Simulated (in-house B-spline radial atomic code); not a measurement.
# Dy¹⁶⁺: excited configurations

Aim: the energies of several excited configurations of Dy¹⁶⁺ above a reference configuration, each from its own self-consistent run.

The numbers are computed with in-house B-spline radial atomic code version 1 (Dirac-Hartree-Fock, average of configuration, Fermi nucleus, basis-set limit), except any that are marked as measured or tabulated.

## 1. Starting point

| Property | Result |
| --- | --- |
| element | dysprosium (Z = 66) |
| charge | +16 |
| electrons | 50 |
| configuration | [Kr] 4d10 4f4 |
| Hamiltonian | Dirac-Coulomb |
| nucleus | Fermi, rms radius 5.222 fm |

The outer shells:

[Kr] 4d10 4f4
```
[Kr] core
4d [↑↓][↑↓][↑↓][↑↓][↑↓]
4f [↑ ][↑ ][↑ ][↑ ][  ][  ][  ]
```

The boxes draw the filling by Hund's rule, which heavy ions in jj coupling don't follow; these runs average over all states of the configuration.

Input settings:

```ini
Z = 66
electrons = 50.0
configuration = [Kr] 4d10 4f4
hamiltonian = dirac
method = hf
spin_polarised = False
nucleus = fermi
rms_radius = 5.2218
mass_number = 164
atomic_mass = 163.929180819
speed_of_light = 137.035999084
```

This reference run was done before. Its total energy is -12078.154863 hartree, and its levels are (the highest eight at most):

```
orbital  occupation  energy (eV)  <r> (bohr)
  3d5/2           6     -1696.71      0.2132
  4s1/2           2      -788.90      0.5203
  4p1/2           2      -705.59      0.5280
  4p3/2           4      -665.01      0.5530
  4d3/2           4      -525.12      0.5702
  4d5/2           6      -517.36      0.5787
  4f5/2     1.71429      -356.85      0.6049
  4f7/2     2.28571      -355.53      0.6088
```

## 2. Run with [Kr] 4d9 4f4 8d1

Settings: those of step 1 with these lines changed.

```diff
@@ -2,3 +2,3 @@
 electrons = 50.0
-configuration = [Kr] 4d10 4f4
+configuration = [Kr] 4d9 4f4 8d1
 hamiltonian = dirac
```

From the run's result record (rounded, not every field):

```text
status: converged
scf [iteration, energy, orbital gradient]:
  - [1, -11999.9808656, 2.73]
  - [2, -12052.8983165, 1.03]
  - [3, -12061.0808501, 0.311]
  - [4, -12061.9744193, 0.0954]
  - [5, -12062.0570803, 0.0387]
  - [6, -12062.0723981, 0.00349]
  - [7, -12062.0724797, 0.000227]
  - [8, -12062.07248, 1.22e-05]
  - [9, -12062.07248, 4.87e-07]
energy [hartree]: {"total": -12062.07248, "kinetic": 13235.5692602, "nuclear": -29010.8600822, "coulomb": 3955.21979004, "exact_exchange": -242.001447968}
breit [hartree]: {"gaunt": 12.86647, "retardation": -1.354194, "frequency_dependence": -0.1849703}
qed [hartree]: {"self_energy": 9.092885, "uehling": -1.512301, "wichmann_kroll": 0.05021408}
recoil [hartree]: 0.02593954
total_with_corrections [hartree]: -12043.0884387
orbitals [hartree, bohr; first row names the columns]:
  - ["name", "occ", "eps", "<r>"]
  - ["1s1/2", 2.0, -2003.3506, 0.021114]
  - ["2s1/2", 2.0, -350.44587, 0.089147]
  - ["2p1/2", 2.0, -333.23892, 0.074464]
  - ["2p3/2", 4.0, -303.7576, 0.081478]
  - ["3s1/2", 2.0, -91.427037, 0.23311]
  - ["3p1/2", 2.0, -83.929643, 0.22314]
  - ["3p3/2", 4.0, -77.677438, 0.23616]
  - ["3d3/2", 4.0, -64.976489, 0.20924]
  - ["3d5/2", 6.0, -63.629664, 0.21331]
  - ["4s1/2", 2.0, -30.04398, 0.51778]
  - ["4p1/2", 2.0, -26.95718, 0.52487]
  - ["4p3/2", 4.0, -25.445579, 0.5494]
  - ["4d3/2", 3.6, -20.344891, 0.56409]
  - ["4d5/2", 5.4, -20.054382, 0.57227]
  - ["4f5/2", 1.7143, -14.122135, 0.59118]
  - ["4f7/2", 2.2857, -14.071399, 0.59475]
  - ["8d3/2", 0.4, -2.9610479, 4.1533]
  - ["8d5/2", 0.6, -2.948234, 4.172]
sum_r [bohr^k]: {"-1": 439.5731, "1": 20.61063, "2": 28.05665}
energy_minus_base [hartree]: 16.0823826
energy_minus_base_with_corrections [hartree]: 16.0751223
```

Run time: 1.4 s. Hardware: 1 thread, shared host.

energy_minus_base is the energy less that of the reference run.

## 3. Run with [Kr] 4d10 4f3 5d1

Settings: those of step 2 with these lines changed.

```diff
@@ -2,3 +2,3 @@
 electrons = 50.0
-configuration = [Kr] 4d9 4f4 8d1
+configuration = [Kr] 4d10 4f3 5d1
 hamiltonian = dirac
```

Result record:

```text
status: converged
scf [iteration, energy, orbital gradient]:
  - [1, -12015.2055618, 2.7]
  - [2, -12065.0248532, 0.983]
  - [3, -12073.4728172, 0.321]
  - [4, -12074.3848647, 0.104]
  - [5, -12074.4665846, 0.0368]
  - [6, -12074.4823371, 0.00309]
  - [7, -12074.4824027, 0.0002]
  - [8, -12074.4824029, 6.64e-06]
  - [9, -12074.4824029, 3.13e-07]
energy [hartree]: {"total": -12074.4824029, "kinetic": 13248.1868539, "nuclear": -29067.8809721, "coulomb": 3989.03012239, "exact_exchange": -243.818407059}
breit [hartree]: {"gaunt": 12.88282, "retardation": -1.356635, "frequency_dependence": -0.1849306}
qed [hartree]: {"self_energy": 9.092308, "uehling": -1.512185, "wichmann_kroll": 0.05021023}
recoil [hartree]: 0.02595968
total_with_corrections [hartree]: -12055.484852
orbitals [hartree, bohr; first row names the columns]:
  - ["name", "occ", "eps", "<r>"]
  - ["1s1/2", 2.0, -2002.4786, 0.021114]
  - ["2s1/2", 2.0, -349.62805, 0.089161]
  - ["2p1/2", 2.0, -332.40615, 0.074477]
  - ["2p3/2", 4.0, -302.93321, 0.081495]
  - ["3s1/2", 2.0, -90.777734, 0.23323]
  - ["3p1/2", 2.0, -83.27006, 0.22327]
  - ["3p3/2", 4.0, -77.02642, 0.23631]
  - ["3d3/2", 4.0, -64.305167, 0.20909]
  - ["3d5/2", 6.0, -62.961696, 0.21315]
  - ["4s1/2", 2.0, -29.498623, 0.51824]
  - ["4p1/2", 2.0, -26.426255, 0.52541]
  - ["4p3/2", 4.0, -24.916934, 0.55001]
  - ["4d3/2", 4.0, -19.752548, 0.56564]
  - ["4d5/2", 6.0, -19.462463, 0.57394]
  - ["4f5/2", 1.2857, -13.588729, 0.59398]
  - ["4f7/2", 1.7143, -13.538388, 0.59761]
  - ["5d3/2", 0.4, -9.3826149, 1.2266]
  - ["5d5/2", 0.6, -9.307752, 1.2375]
sum_r [bohr^k]: {"-1": 440.4371, "1": 17.6838, "2": 10.36427}
energy_minus_base [hartree]: 3.67245961
energy_minus_base_with_corrections [hartree]: 3.67870901
```

Run time: 1 s. Hardware: 1 thread, shared host.

## 4. Configuration [Kr] 4d10 4f3 8d1

Settings: those of step 3 with these lines changed.

```diff
@@ -2,3 +2,3 @@
 electrons = 50.0
-configuration = [Kr] 4d10 4f3 5d1
+configuration = [Kr] 4d10 4f3 8d1
 hamiltonian = dirac
```

Result record:

```text
status: converged
scf [iteration, energy, orbital gradient]:
  - [1, -12008.0896581, 2.71]
  - [2, -12059.8183767, 0.902]
  - [3, -12067.1862309, 0.298]
  - [4, -12068.0077589, 0.098]
  - [5, -12068.087848, 0.0337]
  - [6, -12068.1015131, 0.00259]
  - [7, -12068.1015555, 0.000151]
  - [8, -12068.1015556, 7.19e-06]
  - [9, -12068.1015556, 2.93e-07]
energy [hartree]: {"total": -12068.1015556, "kinetic": 13241.8119683, "nuclear": -29026.4314449, "coulomb": 3960.16286003, "exact_exchange": -243.644938975}
breit [hartree]: {"gaunt": 12.88021, "retardation": -1.356145, "frequency_dependence": -0.1849534}
qed [hartree]: {"self_energy": 9.092541, "uehling": -1.512219, "wichmann_kroll": 0.05021138}
recoil [hartree]: 0.02595029
total_with_corrections [hartree]: -12049.1059633
orbitals [hartree, bohr; first row names the columns]:
  - ["name", "occ", "eps", "<r>"]
  - ["1s1/2", 2.0, -2003.1093, 0.021114]
  - ["2s1/2", 2.0, -350.25436, 0.089159]
  - ["2p1/2", 2.0, -333.03403, 0.074475]
  - ["2p3/2", 4.0, -303.5602, 0.081493]
  - ["3s1/2", 2.0, -91.378074, 0.2332]
  - ["3p1/2", 2.0, -83.871963, 0.22324]
  - ["3p3/2", 4.0, -77.626233, 0.23627]
  - ["3d3/2", 4.0, -64.908641, 0.20905]
  - ["3d5/2", 6.0, -63.56452, 0.21311]
  - ["4s1/2", 2.0, -30.057818, 0.51784]
  - ["4p1/2", 2.0, -26.983699, 0.52492]
  - ["4p3/2", 4.0, -25.471214, 0.5494]
  - ["4d3/2", 4.0, -20.301889, 0.56464]
  - ["4d5/2", 6.0, -20.010681, 0.57286]
  - ["4f5/2", 1.2857, -14.13845, 0.59101]
  - ["4f7/2", 1.7143, -14.08762, 0.5946]
  - ["8d3/2", 0.4, -2.9606758, 4.1539]
  - ["8d5/2", 0.6, -2.9478676, 4.1726]
sum_r [bohr^k]: {"-1": 439.8091, "1": 20.59137, "2": 28.02731}
energy_minus_base [hartree]: 10.053307
energy_minus_base_with_corrections [hartree]: 10.0575977
```

Run time: 1.3 s. Hardware: 1 thread, shared host.

## 5. Run with [Kr] 4d9 4f4 7g1

Settings: those of step 4 with these lines changed.

```diff
@@ -2,3 +2,3 @@
 electrons = 50.0
-configuration = [Kr] 4d10 4f3 8d1
+configuration = [Kr] 4d9 4f4 7g1
 hamiltonian = dirac
```

Result record:

```text
status: converged
scf [iteration, energy, orbital gradient]:
  - [1, -11999.9710892, 2.74]
  - [2, -12053.0732387, 1.02]
  - [3, -12061.1668553, 0.306]
  - [4, -12062.0542507, 0.094]
  - [5, -12062.137527, 0.0381]
  - [6, -12062.1525728, 0.00346]
  - [7, -12062.1526532, 0.000222]
  - [8, -12062.1526534, 1.17e-05]
  - [9, -12062.1526534, 5.06e-07]
energy [hartree]: {"total": -12062.1526534, "kinetic": 13235.6437972, "nuclear": -29013.4510434, "coulomb": 3957.65379401, "exact_exchange": -241.999201315}
breit [hartree]: {"gaunt": 12.86577, "retardation": -1.354068, "frequency_dependence": -0.1849733}
qed [hartree]: {"self_energy": 9.092924, "uehling": -1.512307, "wichmann_kroll": 0.0502143}
recoil [hartree]: 0.0259421
total_with_corrections [hartree]: -12043.1691511
orbitals [hartree, bohr; first row names the columns]:
  - ["name", "occ", "eps", "<r>"]
  - ["1s1/2", 2.0, -2003.3119, 0.021114]
  - ["2s1/2", 2.0, -350.40545, 0.089146]
  - ["2p1/2", 2.0, -333.199, 0.074463]
  - ["2p3/2", 4.0, -303.71739, 0.081478]
  - ["3s1/2", 2.0, -91.379263, 0.2331]
  - ["3p1/2", 2.0, -83.88233, 0.22313]
  - ["3p3/2", 4.0, -77.629506, 0.23615]
  - ["3d3/2", 4.0, -64.929721, 0.20923]
  - ["3d5/2", 6.0, -63.582694, 0.2133]
  - ["4s1/2", 2.0, -29.987302, 0.51775]
  - ["4p1/2", 2.0, -26.90054, 0.52485]
  - ["4p3/2", 4.0, -25.388733, 0.54938]
  - ["4d3/2", 3.6, -20.288174, 0.5641]
  - ["4d5/2", 5.4, -19.997612, 0.57228]
  - ["4f5/2", 1.7143, -14.066738, 0.59124]
  - ["4f7/2", 2.2857, -14.015982, 0.59482]
  - ["7g7/2", 0.44444, -3.0335993, 3.5813]
  - ["7g9/2", 0.55556, -3.0334922, 3.5818]
sum_r [bohr^k]: {"-1": 439.6124, "1": 20.02766, "2": 23.27915}
energy_minus_base [hartree]: 16.0022091
energy_minus_base_with_corrections [hartree]: 15.9944099
```

It took 1.6 s on 1 thread, shared host.

## 6. [Kr] 4d10 4f3 6g1

Settings: those of step 5 with these lines changed.

```diff
@@ -2,3 +2,3 @@
 electrons = 50.0
-configuration = [Kr] 4d9 4f4 7g1
+configuration = [Kr] 4d10 4f3 6g1
 hamiltonian = dirac
```

Result record:

```text
status: converged
scf [iteration, energy, orbital gradient]:
  - [1, -12009.2260262, 2.72]
  - [2, -12061.2106595, 0.867]
  - [3, -12068.3759315, 0.288]
  - [4, -12069.1810297, 0.095]
  - [5, -12069.2620045, 0.0332]
  - [6, -12069.2750228, 0.00247]
  - [7, -12069.2750624, 0.000132]
  - [8, -12069.2750624, 5.53e-06]
  - [9, -12069.2750624, 3.18e-07]
energy [hartree]: {"total": -12069.2750624, "kinetic": 13242.9786026, "nuclear": -29037.6736037, "coulomb": 3969.07142545, "exact_exchange": -243.651486798}
breit [hartree]: {"gaunt": 12.87946, "retardation": -1.356013, "frequency_dependence": -0.1849559}
qed [hartree]: {"self_energy": 9.092577, "uehling": -1.512226, "wichmann_kroll": 0.0502116}
recoil [hartree]: 0.02595657
total_with_corrections [hartree]: -12050.2800528
orbitals [hartree, bohr; first row names the columns]:
  - ["name", "occ", "eps", "<r>"]
  - ["1s1/2", 2.0, -2002.9394, 0.021114]
  - ["2s1/2", 2.0, -350.08266, 0.089159]
  - ["2p1/2", 2.0, -332.86287, 0.074475]
  - ["2p3/2", 4.0, -303.38872, 0.081492]
  - ["3s1/2", 2.0, -91.198288, 0.23319]
  - ["3p1/2", 2.0, -83.692683, 0.22323]
  - ["3p3/2", 4.0, -77.446258, 0.23625]
  - ["3d3/2", 4.0, -64.729966, 0.20904]
  - ["3d5/2", 6.0, -63.385617, 0.2131]
  - ["4s1/2", 2.0, -29.868281, 0.51783]
  - ["4p1/2", 2.0, -26.794326, 0.52492]
  - ["4p3/2", 4.0, -25.281775, 0.54942]
  - ["4d3/2", 4.0, -20.113001, 0.56473]
  - ["4d5/2", 6.0, -19.821805, 0.57297]
  - ["4f5/2", 1.2857, -13.951709, 0.59136]
  - ["4f7/2", 1.7143, -13.900902, 0.59496]
  - ["6g7/2", 0.44444, -4.1266229, 2.4643]
  - ["6g9/2", 0.55556, -4.1266151, 2.4645]
sum_r [bohr^k]: {"-1": 439.9794, "1": 18.89263, "2": 15.54139}
energy_minus_base [hartree]: 8.87980012
energy_minus_base_with_corrections [hartree]: 8.88350825
```

Wall time 1.5 s (1 thread, shared host).

## 7. Energies above the reference

| net move | configuration | energy above the reference (eV) | with Breit, QED, recoil (eV) | largest <r> (bohr) |
| --- | --- | --- | --- | --- |
| 4f → 5d | [Kr] 4d10 4f3 5d1 | 99.933 | 100.10 | 1.24 |
| 4f → 6g | [Kr] 4d10 4f3 6g1 | 241.63 | 241.73 | 2.46 |
| 4f → 8d | [Kr] 4d10 4f3 8d1 | 273.56 | 273.68 | 4.17 |
| 4d → 7g | [Kr] 4d9 4f4 7g1 | 435.44 | 435.23 | 3.58 |
| 4d → 8d | [Kr] 4d9 4f4 8d1 | 437.62 | 437.43 | 4.17 |

Quantum defects of the promoted electron, δ = n − ζ/√(−2ε) with ζ = 17 and ε its orbital energy in hartree:

| promotion | δ |
| --- | --- |
| 4f → 5d | 1.066 |
| 4f → 6g | 0.083 |
| 4f → 8d | 1.005 |
| 4d → 7g | 0.098 |
| 4d → 8d | 1.005 |

What this shows: The lowest of them is 4f → 5d at 99.933 eV and the highest 4d → 8d at 437.62 eV. 2 of them lie more than 2 % above the ionisation threshold that Koopmans' theorem gives (355.53 eV), where such states can decay by emitting an electron. Two partly filled shells share a symmetry and can mix in the average, which may lower the energy, for: 4d → 8d. These are averages over configurations, without correlation, not spectroscopic levels.
